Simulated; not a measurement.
**CuI: response to strain**

Aim: deform CuI (zz strain of +3 %) and compute stress, forces and field gradients with LAPW, PAW and all-electron datasets made for the crystal.

Method: DFT PBEsol, scalar-relativistic.

### 1 The structure to begin with

Symmetry: P6_3mc, No. 186, hexagonal system. The conventional cell has a = 4.310 Å, b = 4.310 Å, c = 7.090 Å, α = 90.00°, β = 90.00°, γ = 120.00°. Cu (site symmetry 3m) is surrounded by 4 I at 2.62 to 2.73 Å. I (site symmetry 3m) is surrounded by 4 Cu at 2.62 to 2.73 Å.

Structure file:

```cif
data_structure
_symmetry_space_group_name_H-M 'P 1'
_symmetry_Int_Tables_number 1
_cell_length_a 4.3100
_cell_length_b 4.3100
_cell_length_c 7.0900
_cell_angle_alpha 90.000
_cell_angle_beta 90.000
_cell_angle_gamma 120.000
_cell_volume 114.06
loop_
_atom_site_label
_atom_site_type_symbol
_atom_site_fract_x
_atom_site_fract_y
_atom_site_fract_z
_atom_site_occupancy
Cu1 Cu 0.33333 0.66667 0.00000 1
Cu2 Cu 0.66667 0.33333 0.50000 1
I1 I 0.33333 0.66667 0.38500 1
I2 I 0.66667 0.33333 0.88500 1
```

Atoms are numbered in the order of the input: Cu1, Cu2, I3, I4.

### 2 The deformed structure

Space group P6_3mc before, P6_3mc after.

### 3 LAPW, all electrons

Input file input.yaml:

```yaml
crystal:
  lattice:
    - [4.3100002207, 0.0, 0.0]
    - [-2.1550001104, 3.7325696814, 0.0]
    - [0.0, 0.0, 7.3027]
  atoms:
    - { symbol: Cu, position: [0.3333333333, 0.6666666667, 0.0] }
    - { symbol: Cu, position: [0.6666666667, 0.3333333333, 0.5] }
    - { symbol: I, position: [0.3333333333, 0.6666666667, 0.385] }
    - { symbol: I, position: [0.6666666667, 0.3333333333, 0.885] }
kpoints:
  mp_grid: { grid: [11, 11, 6] }
  band_path:
    path:
      - [0.0, 0.0, 0.0]
      - [0.5, 0.0, 0.0]
      - [0.3333333333, 0.3333333333, 0.0]
      - [0.0, 0.0, 0.0]
      - [0.0, 0.0, 0.5]
      - [0.5, 0.0, 0.5]
      - [0.3333333333, 0.3333333333, 0.5]
      - [0.0, 0.0, 0.5]
      - [0.5, 0.0, 0.5]
    npoints: 5
scf:
  occupations: { method: fermi_dirac, width: 0.03 }
hamiltonian:
  xc: pbesol
  pseudopotentials: { kind: all_electron, lapw: { basis_error: 0.001 } }
output:
  forces: true
  stress: true
  eigenvalues: true
```

The run is started by

```bash
$ dft run input.yaml --threads 1 --pin off --max-ram 6144MiB --backend cpu --events-out ev --progress --plain --runs-dir out
```

The log of the run, cut to the lines that bear on the results:

```text
LAPW: plane waves up to 8.611 Å⁻¹, error target 1.0e-3 eV per atom; small_component_spin mean_spin; Cu in spheres of 1.301 Å, 19 of its electrons in bands, Dirac shells []; I in spheres of 1.325 Å, 25 of its electrons in bands, Dirac shells []
[...]
Pseudopotentials: kind: all_electron
Pseudopotential: Cu, LAPW, valence charge 19, Koelling and Harmon's equation, gaussian nucleus
Pseudopotential: I, LAPW, valence charge 25, Koelling and Harmon's equation, gaussian nucleus
Functional definition: PBEsol
[...]
Crystal: 4 atoms, lattice volume = 117.481 Å³
Basis set: ecut = 282.5074042988422 eV, 1287 PW (Γ), exchange–correlation at level 2
Bands: 53, of which v1, the nominal top of the filled ones, is band 44 counted from 1 (43 counted from 0)
Symmetry: 12 space group operations
Space group: P63mc (ITA 186), of the structure as read, at distance tolerance 4.9e-5 Å
k-points: 64 of 726 (time reversal used)
[...]
SCF iter   1: F=—  HF=-477119.085525 eV  |F-HF|=—  |Δ(HF+E_count)|=         —  Δρ=1.63e-2  dr2=3.01e-1  ethr=3.40e-4  ⟨swp⟩=2.7  Hψ=22672  notcnv=0
[...]
the basis was enlarged: its passes take 225.6 KiB over the memory plan, 1 of 1 planned eigensolver slots
[...]
SCF iter  10: F=-477118.617037 eV  HF=-477118.617037 eV  |F-HF|=2.35e-8  |Δ(HF+E_count)|=   4.03e-7  Δρ=3.07e-6  dr2=1.49e-8  ethr=3.61e-10  ⟨swp⟩=3.0  Hψ=10584  notcnv=0
[...]
NSCF: frozen V_eff on 41 k-points
SCF converged after 10 iterations
Free energy (F): -477118.617037 eV
[...]
E sigma→0 (E₀):  -477118.617037 eV
Fermi energy:    8.862522 eV
[...]
--- Forces (eV/Å), atoms counted from 1 ---
  atom   1  Cu     0.00000000     0.00000000     0.09676191
  atom   2  Cu    -0.00000000    -0.00000000     0.09676191
  atom   3  I      0.00000000     0.00000000    -0.09676339
  atom   4  I     -0.00000000    -0.00000000    -0.09676339
[...]
--- Stress (GPa, compression-positive) ---
       -3.286245       0.000000       0.000000
       -0.000000      -3.286245      -0.000000
       -0.000000       0.000000      -4.912109
  P = ⅓ Tr σ = -3.8282 GPa (-38.282 kbar)
--- Band table (eV; the first three rows and the last of 64) ---
[...]
```

Wall time 3 min (1 thread of Intel Xeon Platinum 8488C (Sapphire Rapids), shared host); peak memory 0.78 GiB.

Read from it: pressure -3.83 GPa; gap 0.91 eV, direct at Γ; largest force 0.097 eV/Å.

### 4 Frozen-core PAW

Input file input.yaml:

```yaml
crystal:
  lattice:
    - [4.3100002207, 0.0, 0.0]
    - [-2.1550001104, 3.7325696814, 0.0]
    - [0.0, 0.0, 7.3027]
  atoms:
    - { symbol: Cu, position: [0.3333333333, 0.6666666667, 0.0] }
    - { symbol: Cu, position: [0.6666666667, 0.3333333333, 0.5] }
    - { symbol: I, position: [0.3333333333, 0.6666666667, 0.385] }
    - { symbol: I, position: [0.6666666667, 0.3333333333, 0.885] }
kpoints:
  mp_grid: { grid: [11, 11, 6] }
scf:
  occupations: { method: fermi_dirac, width: 0.03 }
hamiltonian:
  xc: pbesol
  pseudopotentials: { kind: paw }
output:
  forces: true
  stress: true
  eigenvalues: true
  efg: { contact_densities: true }
```

The run is started by

```bash
$ dft run input.yaml --threads 1 --pin off --max-ram 6144MiB --backend cpu --events-out ev --progress --plain --runs-dir out
```

The log of the run, cut to the lines that bear on the results:

```text
I: output.efg is read without spin–orbit coupling, which moves field gradients at and beside such atoms by some per cent and up to a factor of two; PAW files take it under magnetization.noncollinear and magnetization.spin_orbit
[...]
Pseudopotentials: kind: paw
Pseudopotential: Cu, paw, valence charge 19, recommended cutoff 420 eV (normal)
Pseudopotential: I, paw, valence charge 17, recommended cutoff 420 eV (normal)
Functional definition: PBEsol
[...]
Crystal: 4 atoms, lattice volume = 117.481 Å³
Basis set: ecut = 420 eV, 2287 PW (Γ), exchange–correlation on 60×60×100 points (8 copies of the dense FFT grid, shifted against one another)
Bands: 44, of which v1, the nominal top of the filled ones, is band 36 counted from 1 (35 counted from 0)
Symmetry: 12 space group operations
Space group: P63mc (ITA 186), of the structure as read, at distance tolerance 4.9e-5 Å
[...]
--- Stress (GPa, compression-positive) ---
       -3.296051       0.000000       0.000000
        0.000000      -3.296051      -0.000000
        0.000000       0.000000      -4.929052
  P = ⅓ Tr σ = -3.8404 GPa (-38.404 kbar)
--- PAW observables at the nuclei: V_zz in 10²¹ V/m², potentials from the cell's mean, atoms counted from 1 ---
  atom   1  Cu V_zz =    +1.319064   η = 0.0000   by run symmetry: allowed
            electrostatic potential = -3754.378746 V   contact ρ = 147236.999474 e/Å³
  atom   2  Cu V_zz =    +1.319064   η = 0.0000   by run symmetry: allowed
            electrostatic potential = -3754.378746 V   contact ρ = 147236.999474 e/Å³
  atom   3  I  V_zz =    -2.242946   η = 0.0000   by run symmetry: allowed
            electrostatic potential = -8886.817169 V   contact ρ = 1601674.458179 e/Å³
  atom   4  I  V_zz =    -2.242946   η = 0.0000   by run symmetry: allowed
            electrostatic potential = -8886.817169 V   contact ρ = 1601674.458179 e/Å³
--- Band table (eV; the first three rows and the last of 64) ---
[...]
```

It took 26 s on 1 thread of Intel Xeon Platinum 8488C (Sapphire Rapids), shared host; peak memory 0.54 GiB.

In short: pressure -3.84 GPa; gap on the k mesh 0.91 eV; largest force 0.097 eV/Å; Vzz Cu1 1.32 (η = 0.00), I3 -2.24 (η = 0.00) (10²¹ V/m²).

### 5 Datasets made for this crystal

Edit input.yaml of step 4 so:

```diff
@@ -16,3 +16,3 @@
   xc: pbesol
-  pseudopotentials: { kind: paw }
+  pseudopotentials: { kind: all_electron, datasets: crystal }
 output:
```

The run is started by

```bash
$ dft run input.yaml --threads 1 --pin off --max-ram 6144MiB --backend cpu --events-out ev --progress --plain --runs-dir out
```

The log of the run:

```text
hamiltonian.pseudopotentials.datasets: crystal makes datasets for this crystal and solves the spheres of its atoms anew in each pass: cutoff 220.0 eV, the density's 1100.0 eV; for an error of 0.50 meV an atom under PBE, 2.0 meV for the cell; an energy difference from a run of another recipe may be off by several times the error for the cell, under r2SCAN by more, where some 0.1 meV an atom stays at smaller errors; Cu in spheres of 1.376 Å, 11 of its electrons in bands, 8 on its site; I in spheres of 1.249 Å, 7 of its electrons in bands, 10 on its site; only band paths and densities of states list, in semicore columns, the levels of the semicore shells that are solved separately: 3s of Cu, 3p of Cu, 4d of I
I: output.efg is read without spin–orbit coupling, which moves field gradients at and beside such atoms by some per cent and up to a factor of two; PAW files take it under magnetization.noncollinear and magnetization.spin_orbit
Engine: dft
Pseudopotentials: kind: all_electron
Pseudopotential: Cu, paw, valence charge 19, recommended cutoff 220 eV (normal), Koelling and Harmon's equation, gaussian nucleus
Pseudopotential: I, paw, valence charge 17, recommended cutoff 220 eV (normal), Koelling and Harmon's equation, gaussian nucleus
Functional definition: PBEsol
  exchange = pbesol_x
  correlation = pbesol_c
Crystal: 4 atoms, lattice volume = 117.481 Å³
Basis set: ecut = 220 eV, 881 PW (Γ), exchange–correlation on 48×48×80 points (8 copies of the dense FFT grid, shifted against one another)
Bands: 22, of which v1, the nominal top of the filled ones, is band 18 counted from 1 (17 counted from 0)
Symmetry: 12 space group operations
Space group: P63mc (ITA 186), of the structure as read, at distance tolerance 4.9e-5 Å
k-points: 64 of 726 (time reversal used)
Non-local potential: Cu, projectors of the file, l = 0: 1, l = 1: 1, l = 2: 2
Non-local potential: I, projectors of the file, l = 0: 1, l = 1: 1
PAW form: soft (Blöchl's): semilocal exchange-correlation on the pseudo side does not see the compensation charge
PAW one-centre angular grid: Cu, 590 points (default); XC on its mesh's 1925 points in the sphere
PAW one-centre angular grid: I, 110 points (default); XC on its mesh's 1827 points in the sphere
Initial density: superposition of atomic densities (neutral atoms: chi_scale 0, normalization atom)
Initial wavefunctions: pseudopotential atomic-orbital guess
Functional: x = pbesol(κ = 0.804, μ = 0.12345679012345678), c = pbesol(β = 0.046)
iter 1 solved again at ethr=8.21e-3 eV; its pass at ethr=1.00e-1 eV (dr2=2.96e0 eV) is discarded
SCF iter   1: F=—  HF=-477118.926854 eV  |F-HF|=—  |Δ(HF+E_count)|=         —  Δρ=3.86e-2  dr2=1.80e0  ethr=8.21e-3  ⟨swp⟩=4.7  Hψ=8350  notcnv=0
preconditioner: auto → Resta (q_TF=auto, 2.240 Å⁻¹)  ε∞=10.1  [insulator: Δε(μ)=0.232 eV  Ē_g=6.811 eV  σ=0.030 eV  W_gap=0.95  n_scr=22 (ndim 8)  ℏωp=20.6 eV  f_vac=0.028  D(μ)=0.01/eV (n_scr^D=0)  ε∞_Penn≈10.1]
SCF iter   2: F=—  HF=-477119.112934 eV  |F-HF|=—  |Δ(HF+E_count)|=   1.86e-1  Δρ=1.57e-2  dr2=3.14e-1  ethr=5.00e-3  ⟨swp⟩=4.0  Hψ=4261  notcnv=0  defer=4
SCF iter   3: F=—  HF=-477118.655939 eV  |F-HF|=—  |Δ(HF+E_count)|=   4.57e-1  Δρ=1.26e-2  dr2=1.73e-1  ethr=8.73e-4  ⟨swp⟩=4.2  Hψ=4475  notcnv=0  defer=3
iter 4 solved again at ethr=3.10e-5 eV; its pass at ethr=4.80e-4 eV (dr2=1.12e-2 eV) is discarded
SCF iter   4: F=—  HF=-477118.615913 eV  |F-HF|=—  |Δ(HF+E_count)|=   4.00e-2  Δρ=2.82e-3  dr2=9.29e-3  ethr=3.10e-5  ⟨swp⟩=3.4  Hψ=6385  notcnv=0  defer=14
eigensolver tolerance schedule: the retry pair's looser diagonalisation over-reported the residual by 0.20 of it (diagonalisation noise at 0.22 of the residual, at the tolerance the schedule requests for it); recorded, not acted on — ethr = c·dr2/N_el stays at c = 1.0e-1
SCF iter   5: F=—  HF=-477118.615943 eV  |F-HF|=—  |Δ(HF+E_count)|=   3.05e-5  Δρ=1.11e-3  dr2=1.60e-3  ethr=2.58e-5  ⟨swp⟩=2.8  Hψ=2719  notcnv=0  defer=2
SCF iter   6: F=—  HF=-477118.618512 eV  |F-HF|=—  |Δ(HF+E_count)|=   2.57e-3  Δρ=8.36e-4  dr2=1.12e-3  ethr=4.44e-6  ⟨swp⟩=4.0  Hψ=4493  notcnv=0  defer=1
SCF iter   7: F=—  HF=-477118.618400 eV  |F-HF|=—  |Δ(HF+E_count)|=   1.12e-4  Δρ=3.32e-4  dr2=2.36e-4  ethr=3.10e-6  ⟨swp⟩=2.1  Hψ=2599  notcnv=0  defer=1
SCF iter   8: F=—  HF=-477118.618442 eV  |F-HF|=—  |Δ(HF+E_count)|=   4.24e-5  Δρ=1.92e-4  dr2=5.02e-5  ethr=6.55e-7  ⟨swp⟩=4.0  Hψ=3801  notcnv=0  defer=1
SCF iter   9: F=—  HF=-477118.618445 eV  |F-HF|=—  |Δ(HF+E_count)|=   3.35e-6  Δρ=1.07e-4  dr2=1.34e-5  ethr=1.39e-7  ⟨swp⟩=2.0  Hψ=2571  notcnv=0  defer=1
SCF iter  10: F=—  HF=-477118.618444 eV  |F-HF|=—  |Δ(HF+E_count)|=   1.07e-6  Δρ=1.33e-5  dr2=3.99e-7  ethr=3.72e-8  ⟨swp⟩=3.8  Hψ=3584  notcnv=0
SCF iter  11: F=—  HF=-477118.618445 eV  |F-HF|=—  |Δ(HF+E_count)|=   4.49e-7  Δρ=6.27e-6  dr2=7.09e-8  ethr=1.11e-9  ⟨swp⟩=3.0  Hψ=3431  notcnv=0
SCF iter  12: F=—  HF=-477118.618489 eV  |F-HF|=—  |Δ(HF+E_count)|=   4.38e-5  Δρ=1.47e-5  dr2=6.76e-8  ethr=1.97e-10  ⟨swp⟩=4.0  Hψ=4316  notcnv=0
SCF iter  13: F=—  HF=-477118.618495 eV  |F-HF|=—  |Δ(HF+E_count)|=   6.36e-6  Δρ=7.48e-5  dr2=6.71e-6  ethr=1.88e-10  ⟨swp⟩=5.0  Hψ=5384  notcnv=0
SCF iter  14: F=—  HF=-477118.618490 eV  |F-HF|=—  |Δ(HF+E_count)|=   5.26e-6  Δρ=3.93e-5  dr2=1.52e-6  ethr=1.88e-10  ⟨swp⟩=5.2  Hψ=5495  notcnv=0  defer=1
SCF iter  15: F=—  HF=-477118.618489 eV  |F-HF|=—  |Δ(HF+E_count)|=   8.76e-7  Δρ=1.17e-5  dr2=1.44e-7  ethr=1.88e-10  ⟨swp⟩=4.0  Hψ=4391  notcnv=0  defer=1
SCF iter  16: F=-477118.618489 eV  HF=-477118.618489 eV  |F-HF|=8.15e-9  |Δ(HF+E_count)|=   7.61e-8  Δρ=1.79e-6  dr2=3.34e-9  ethr=1.88e-10  ⟨swp⟩=3.9  Hψ=3560  notcnv=0  defer=1
SCF 1 converged in 16 iterations: F = -477118.618478 eV  dr2 = 3.34e-9
  Residual-converged pass: ⟨swp⟩=4.0  Hψ=3695  notcnv=0  max |occ|·‖R‖ = 6.5e-6 eV (tolerance 6.7e-6 eV)  dr2=3.10e-9  dr2_onsite=6.26e-9  max |Δocc| = 1.0e-12
SCF converged after 16 iterations
Free energy (F): -477118.618478 eV
Harris-Foulkes:  -477118.618478 eV  (|F-HF|=8.15e-9)
Internal energy: -477118.618478 eV  (E = F + TS)
E sigma→0 (E₀):  -477118.618478 eV
Past the cutoff: the bands carry plane waves up to 1.75 times it, of which those up to 1.5 times it add -0.000543 eV an atom, each by itself; the spheres take 0.000499 eV an atom off the energy for waves past 1.75 times it
By the cutoff:   a pressure is off by up to 0.008 GPa (1.2 times the spheres' own share and the shells' term, over an atom's volume, and 0.004 GPa: a bound that held against runs at twice the plane waves)
Past the cutoffs: a stress includes 0.0032 GPa for waves and charges beyond them, in addition to the slope of what the spheres take
In the spheres:  the bands' charges fall short by 7.5e-7 e at most (sound up to 1e-3), those of shells solved beside the bands by 2.9e-7 e (sound up to 5e-4)
Fermi energy:    8.862531 eV
--- Per-component energies (eV) ---
  The terms above E_closure are by the made datasets' own strengths, without shells solved beside the bands.
--- Forces (eV/Å), atoms counted from 1 ---
  atom   1  Cu     0.00000000     0.00000000     0.09683802
  atom   2  Cu    -0.00000000    -0.00000000     0.09683802
  atom   3  I     -0.00000000    -0.00000000    -0.09684581
  atom   4  I      0.00000000     0.00000000    -0.09684581
  max |Σ_I F_I| component: 1.56e-5 eV/Å
--- Stress (GPa, compression-positive) ---
       -3.288151       0.000000       0.000000
        0.000000      -3.288151      -0.000000
        0.000000      -0.000000      -4.914660
  P = ⅓ Tr σ = -3.8303 GPa (-38.303 kbar)
  It holds what live shells' own plane waves past their cutoff add
--- PAW observables at the nuclei: V_zz in 10²¹ V/m², potentials from the cell's mean, atoms counted from 1 ---
  atom   1  Cu V_zz =    +1.314514   η = 0.0000   by run symmetry: allowed
            electrostatic potential = -3752.907597 V   contact ρ = 147307.342984 e/Å³
  atom   2  Cu V_zz =    +1.314514   η = 0.0000   by run symmetry: allowed
            electrostatic potential = -3752.907597 V   contact ρ = 147307.342984 e/Å³
  atom   3  I  V_zz =    -2.270073   η = 0.0000   by run symmetry: allowed
            electrostatic potential = -8884.816117 V   contact ρ = 1601468.552096 e/Å³
  atom   4  I  V_zz =    -2.270073   η = 0.0000   by run symmetry: allowed
            electrostatic potential = -8884.816117 V   contact ρ = 1601468.552096 e/Å³
--- Band table (eV; the first three rows and the last of 64) ---
  k-point 0: bands = ["-5.4552", "-5.0310", "3.1536", "4.8223", "4.8223", "4.8578", "4.8578", "5.0194", "6.6174", "6.6174", "6.7094", "6.7094", "6.7691", "7.8606", "7.8606", "8.1462", "8.3850", "8.3850", "9.2965", "10.2973"]
  k-point 1: bands = ["-5.4293", "-5.0624", "3.2629", "4.8239", "4.8239", "4.8546", "4.8546", "4.8741", "6.6251", "6.6251", "6.7050", "6.7050", "6.8155", "7.8619", "7.8917", "7.8917", "8.3456", "8.3456", "9.6987", "10.3356"]
  k-point 2: bands = ["-5.3570", "-5.1455", "3.5700", "4.4941", "4.8289", "4.8289", "4.8466", "4.8466", "6.6450", "6.6450", "6.6914", "6.6914", "6.9504", "7.4683", "7.9795", "7.9795", "8.2413", "8.2413", "10.2784", "10.4334"]
  k-point 63: bands = ["-4.8345", "-4.8345", "3.2310", "3.2310", "4.1351", "4.1351", "5.0175", "5.0175", "6.5458", "6.5458", "6.7153", "6.7153", "6.8252", "6.8252", "6.9697", "6.9697", "7.3408", "7.3408", "11.3968", "11.3968"]
```

Run time: 57 s. Hardware: 1 thread of Intel Xeon Platinum 8488C (Sapphire Rapids), shared host; peak memory 0.99 GiB.

Read from it: pressure -3.83 GPa; gap on the k mesh 0.91 eV; largest force 0.097 eV/Å; Vzz Cu1 1.31 (η = 0.00), I3 -2.27 (η = 0.00) (10²¹ V/m²).

### 6 Stress and forces compared

Stress (GPa, compression positive):

| method | xx | yy | zz | yz | xz | xy |
| --- | --- | --- | --- | --- | --- | --- |
| LAPW | -3.29 | -3.29 | -4.91 | 0.00 | 0.00 | 0.00 |
| PAW | -3.30 | -3.30 | -4.93 | 0.00 | 0.00 | 0.00 |
| crystal datasets | -3.29 | -3.29 | -4.91 | 0.00 | 0.00 | 0.00 |

Forces (eV/Å):

| atom | LAPW x | LAPW y | LAPW z | PAW x | PAW y | PAW z | crystal datasets x | crystal datasets y | crystal datasets z |
| --- | --- | --- | --- | --- | --- | --- | --- | --- | --- |
| Cu1 | 0.000 | 0.000 | 0.097 | 0.000 | 0.000 | 0.097 | 0.000 | 0.000 | 0.097 |
| Cu2 | 0.000 | 0.000 | 0.097 | 0.000 | 0.000 | 0.097 | 0.000 | 0.000 | 0.097 |
| I3 | 0.000 | 0.000 | -0.097 | 0.000 | 0.000 | -0.097 | 0.000 | 0.000 | -0.097 |
| I4 | 0.000 | 0.000 | -0.097 | 0.000 | 0.000 | -0.097 | 0.000 | 0.000 | -0.097 |

| method | pressure (GPa) | gap on the k mesh (eV) | largest force (eV/Å) | Vzz Cu1 (10²¹ V/m²) | Vzz I3 (10²¹ V/m²) | SCF cycles, all passes |
| --- | --- | --- | --- | --- | --- | --- |
| LAPW | -3.83 | 0.91 | 0.097 | – | – | 10 |
| PAW | -3.84 | 0.91 | 0.097 | 1.32 | -2.24 | 8 |
| crystal datasets | -3.83 | 0.91 | 0.097 | 1.31 | -2.27 | 16 |

### 7 Summary of results

```
                                 quantity                                              value
                                 pressure  LAPW -3.83, PAW -3.84, crystal datasets -3.83 GPa
largest shear or deviatoric stress (LAPW)                                           1.08 GPa
```

The largest part of the stress beyond the pressure is 1.08 GPa in size, in the zz component; the atoms are carried along and not relaxed. No run of the undeformed cell stands beside it, so the pressure holds what the given cell had before the change. PAW: stress within 0.02 GPa of LAPW, forces within 1 meV/Å. Crystal datasets: stress within 0.01 GPa of LAPW, forces within 1 meV/Å. Spin-orbit coupling is left out, though the cell holds I; in elements this heavy it can shift bands and gaps by tenths of an eV.
